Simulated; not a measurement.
# Ta: stress in a strained cell

Aim: deform Ta (equal xx and yy strain of -3 %) and compute stress, forces and field gradients with LAPW, PAW and all-electron datasets made for the crystal.

Program: an electronic-structure code. Level of theory: DFT PBE, scalar-relativistic. These are calculated values, not measurements.

### 1 The starting structure

The structure is cubic, space group Fm-3m (No. 225). The conventional cell has a = 4.220 Å, b = 4.220 Å, c = 4.220 Å, α = 90.00°, β = 90.00°, γ = 90.00°. Ta (site symmetry m-3m) is surrounded by 12 Ta at 2.98 Å.

As a file:

```cif
data_structure
_symmetry_space_group_name_H-M 'P 1'
_symmetry_Int_Tables_number 1
_cell_length_a 2.9840
_cell_length_b 2.9840
_cell_length_c 2.9840
_cell_angle_alpha 60.000
_cell_angle_beta 60.000
_cell_angle_gamma 60.000
_cell_volume 18.79
loop_
_atom_site_label
_atom_site_type_symbol
_atom_site_fract_x
_atom_site_fract_y
_atom_site_fract_z
_atom_site_occupancy
Ta1 Ta 0.00000 0.00000 0.00000 1
```

### 2 The deformed structure

Space group Fm-3m before, I4/mmm after.

### 3 Full-potential LAPW

input.yaml reads:

```yaml
crystal:
  lattice:
    - [0.0, 2.0467, 2.11]
    - [2.0467, 0.0, 2.11]
    - [2.0467, 2.0467, 0.0]
  atoms:
    - { symbol: Ta, position: [0.0, 0.0, 0.0] }
kpoints:
  mp_grid: { grid: [15, 15, 15] }
  band_path:
    path:
      - [0.0, 0.0, 0.0]
      - [0.0, 0.5, 0.5]
      - [0.25, 0.75, 0.5]
      - [0.0, 0.5, 0.0]
      - [0.0, 0.0, 0.0]
      - [0.5, 0.5, 0.0]
      - [0.3676125, 0.6323875, 0.0]
      - [-0.3676125, 0.3676125, 0.0]
      - [0.0, 0.0, 0.0]
    npoints: 5
scf:
  occupations: { method: fermi_dirac, width: 0.08 }
hamiltonian:
  xc: pbe
  pseudopotentials: { kind: all_electron, lapw: { basis_error: 0.0005 } }
output:
  forces: true
  stress: true
  eigenvalues: true
```

The run is started by

```bash
> dft run input.yaml --threads 1 --pin off --max-ram 3072MiB --backend cpu --events-out ev --progress --plain --runs-dir out
```

The program printed, shortened:

```text
LAPW: plane waves up to 8.486 Å⁻¹, error target 5.0e-4 eV per atom; small_component_spin mean_spin; Ta in spheres of 1.447 Å, 43 of its electrons in bands, Dirac shells []
[...]
Pseudopotentials: kind: all_electron
Pseudopotential: Ta, LAPW, valence charge 43, Koelling and Harmon's equation, gaussian nucleus
Functional definition: PBE
[...]
Crystal: 1 atoms, lattice volume = 17.677 Å³
Basis set: ecut = 274.3365089702206 eV, 169 PW (Γ), exchange–correlation at level 2
Bands: 26, of which v1, the nominal top of the filled ones, is band 22 counted from 1 (21 counted from 0)
Symmetry: 16 space group operations
Space group: I4/mmm (ITA 139), of the structure as read, at distance tolerance 2.6e-5 Å
k-points: 288 of 3375
[...]
SCF iter   1: F=—  HF=-424568.978366 eV  |F-HF|=—  |Δ(HF+E_count)|=         —  Δρ=2.83e-2  dr2=8.27e-2  ethr=1.92e-4  ⟨swp⟩=2.9  Hψ=46237  notcnv=0
[...]
the basis was enlarged: its passes take 755.5 KiB over the memory plan, 1 of 1 planned eigensolver slots
[...]
SCF iter   8: F=-424568.835499 eV  HF=-424568.835499 eV  |F-HF|=3.45e-8  |Δ(HF+E_count)|=   2.52e-7  Δρ=2.37e-5  dr2=9.39e-8  ethr=3.94e-9  ⟨swp⟩=2.0  Hψ=22432  notcnv=0
[...]
NSCF: frozen V_eff on 41 k-points
SCF converged after 8 iterations
Free energy (F): -424568.835499 eV
[...]
E sigma→0 (E₀):  -424568.822269 eV
Entropy (-TS):   -0.026460 eV (-26.460 meV/atom)
Fermi energy:    25.710967 eV
[...]
--- Forces (eV/Å), atoms counted from 1 ---
  atom   1  Ta    -0.00000000     0.00000000     0.00000000
[...]
--- Stress (GPa, compression-positive) ---
       11.405120       0.000000       0.000000
        0.000000      11.405120       0.000000
        0.000000       0.000000      16.928178
  P = ⅓ Tr σ = 13.2461 GPa (132.461 kbar)
--- Band table (eV; the first three rows and the last of 288) ---
  k-point 0: bands = ["-369.0137", "-369.0137", "-369.0070", "-190.5807", "-190.5698", "-190.5563", "-190.5555", "-190.5555", "-41.7365", "-7.6664", "-7.6612", "-7.6612", "6.5188", "6.5232", "6.5232", "6.5263", "6.5913", "6.5997", "6.5997", "17.3438", "25.8524", "26.2783", "26.2783", [...]
[...]
```

It took 33 s on 1 thread of Arm Neoverse V2, shared host; peak memory 0.55 GiB.

This run gives: pressure 13.25 GPa; no gap.

### 4 PAW with frozen cores

input.yaml reads:

```yaml
crystal:
  lattice:
    - [0.0, 2.0467, 2.11]
    - [2.0467, 0.0, 2.11]
    - [2.0467, 2.0467, 0.0]
  atoms:
    - { symbol: Ta, position: [0.0, 0.0, 0.0] }
kpoints:
  mp_grid: { grid: [15, 15, 15] }
scf:
  occupations: { method: fermi_dirac, width: 0.08 }
hamiltonian:
  xc: pbe
  pseudopotentials: { kind: paw }
output:
  forces: true
  stress: true
  eigenvalues: true
  efg: { contact_densities: true }
```

The run is started by

```bash
> dft run input.yaml --threads 1 --pin off --max-ram 3072MiB --backend cpu --events-out ev --progress --plain --runs-dir out
```

The program printed, shortened:

```text
Ta: output.efg is read without spin–orbit coupling, which moves field gradients at and beside such atoms by some per cent and up to a factor of two; PAW files take it under magnetization.noncollinear and magnetization.spin_orbit
[...]
Pseudopotentials: kind: paw
Pseudopotential: Ta, paw, valence charge 13, recommended cutoff 420 eV (normal)
[... 1 set-up line as earlier in the session ...]
[...]
Crystal: 1 atoms, lattice volume = 17.677 Å³
Basis set: ecut = 420 eV, 331 PW (Γ), exchange–correlation on 40×40×40 points (8 copies of the dense FFT grid, shifted against one another)
Bands: 11, of which v1, the nominal top of the filled ones, is band 7 counted from 1 (6 counted from 0)
[... 2 set-up lines as earlier in the session ...]
k-points: 288 of 3375
[...]
SCF converged after 6 iterations
Free energy (F): -9931.981086 eV
[...]
E sigma→0 (E₀):  -9931.967867 eV
Entropy (-TS):   -0.026439 eV (-26.439 meV/atom)
Fermi energy:    19.431907 eV
[...]
--- Forces (eV/Å), atoms counted from 1 ---
  atom   1  Ta    -0.00000000     0.00000000    -0.00000000
[...]
--- Stress (GPa, compression-positive) ---
       11.521132       0.000000       0.000000
        0.000000      11.521132       0.000000
        0.000000       0.000000      16.994949
  P = ⅓ Tr σ = 13.3457 GPa (133.457 kbar)
--- PAW observables at the nuclei: V_zz in 10²¹ V/m², potentials from the cell's mean, atoms counted from 1 ---
  atom   1  Ta V_zz =    -5.290367   η = 0.0000   by run symmetry: allowed
            electrostatic potential = -14502.336727 V   contact ρ = 8154581.421503 e/Å³
--- Band table (eV; the first three rows and the last of 288) ---
  k-point 0: bands = ["-47.9870", "-13.9221", "-13.9176", "-13.9176", "11.0662", "19.5773", "20.0039", "20.0039", "22.7929", "23.4170", "31.7281"]
[...]
```

Wall time 3.6 s (1 thread of Arm Neoverse V2, shared host); peak memory 0.37 GiB.

This run gives: pressure 13.35 GPa; no gap; Vzz Ta -5.29 (η = 0.00) (10²¹ V/m²).

### 5 Datasets made for this crystal

Changes to input.yaml since step 4:

```diff
@@ -13,3 +13,3 @@
   xc: pbe
-  pseudopotentials: { kind: paw }
+  pseudopotentials: { kind: all_electron, datasets: crystal }
 output:
```

The run is started by

```bash
> dft run input.yaml --threads 1 --pin off --max-ram 3072MiB --backend cpu --events-out ev --progress --plain --runs-dir out
```

The program printed, shortened:

```text
[...]
Ta: output.efg is read without spin–orbit coupling, which moves field gradients at and beside such atoms by some per cent and up to a factor of two; PAW files take it under magnetization.noncollinear and magnetization.spin_orbit
[...]
[... 1 set-up line as earlier in the session ...]
Pseudopotential: Ta, paw, valence charge 27, recommended cutoff 240 eV (normal), Koelling and Harmon's equation, gaussian nucleus
[... 1 set-up line as earlier in the session ...]
[...]
Crystal: 1 atoms, lattice volume = 17.677 Å³
Basis set: ecut = 240 eV, 153 PW (Γ), exchange–correlation on 30×30×30 points (8 copies of the dense FFT grid, shifted against one another)
Bands: 11, of which v1, the nominal top of the filled ones, is band 7 counted from 1 (6 counted from 0)
[... 2 set-up lines as earlier in the session ...]
k-points: 288 of 3375
[...]
Fermi energy:    25.710952 eV
[...]
  The terms above E_closure are by the made datasets' own strengths, without shells solved beside the bands.
--- Forces (eV/Å), atoms counted from 1 ---
  atom   1  Ta     0.00000000     0.00000000     0.00000000
[...]
--- Stress (GPa, compression-positive) ---
       11.405319       0.000000       0.000000
        0.000000      11.405319      -0.000000
        0.000000      -0.000000      16.927368
  P = ⅓ Tr σ = 13.2460 GPa (132.460 kbar)
  It holds what live shells' own plane waves past their cutoff add
--- PAW observables at the nuclei: V_zz in 10²¹ V/m², potentials from the cell's mean, atoms counted from 1 ---
  atom   1  Ta V_zz =    -5.064049   η = 0.0000   by run symmetry: allowed
            electrostatic potential = -14502.173090 V   contact ρ = 8150722.474189 e/Å³
--- Band table (eV; the first three rows and the last of 288) ---
  k-point 0: bands = ["-41.7365", "-7.6665", "-7.6612", "-7.6612", "17.3438", "25.8524", "26.2782", "26.2782", "29.0643"]
[...]
```

Wall time 21 s (1 thread of Arm Neoverse V2, shared host); peak memory 0.65 GiB.

This run gives: pressure 13.25 GPa; no gap; Vzz Ta -5.06 (η = 0.00) (10²¹ V/m²).

### 6 Side by side

Stress (GPa, compression positive):

```
          method     xx     yy     zz    yz    xz    xy
            LAPW  11.41  11.41  16.93  0.00  0.00  0.00
             PAW  11.52  11.52  16.99  0.00  0.00  0.00
crystal datasets  11.41  11.41  16.93  0.00  0.00  0.00
```

```
          method  pressure (GPa)  Vzz Ta (10²¹ V/m²)  SCF cycles, all passes
            LAPW           13.25                   –                       8
             PAW           13.35               -5.29                       6
crystal datasets           13.25               -5.06                       8
```

### 7 Results

| quantity | value |
| --- | --- |
| pressure | LAPW 13.25, PAW 13.35, crystal datasets 13.25 GPa |
| largest shear or deviatoric stress (LAPW) | 3.68 GPa |

The largest part of the stress beyond the pressure is 3.68 GPa in size, in the zz component. No run of the undeformed cell stands beside it, so the pressure holds what the given cell had before the change. PAW: stress within 0.12 GPa of LAPW. Crystal datasets: stress within 0.01 GPa of LAPW. Spin-orbit coupling is left out, though the cell holds Ta; in elements this heavy it can shift bands and gaps by tenths of an eV.
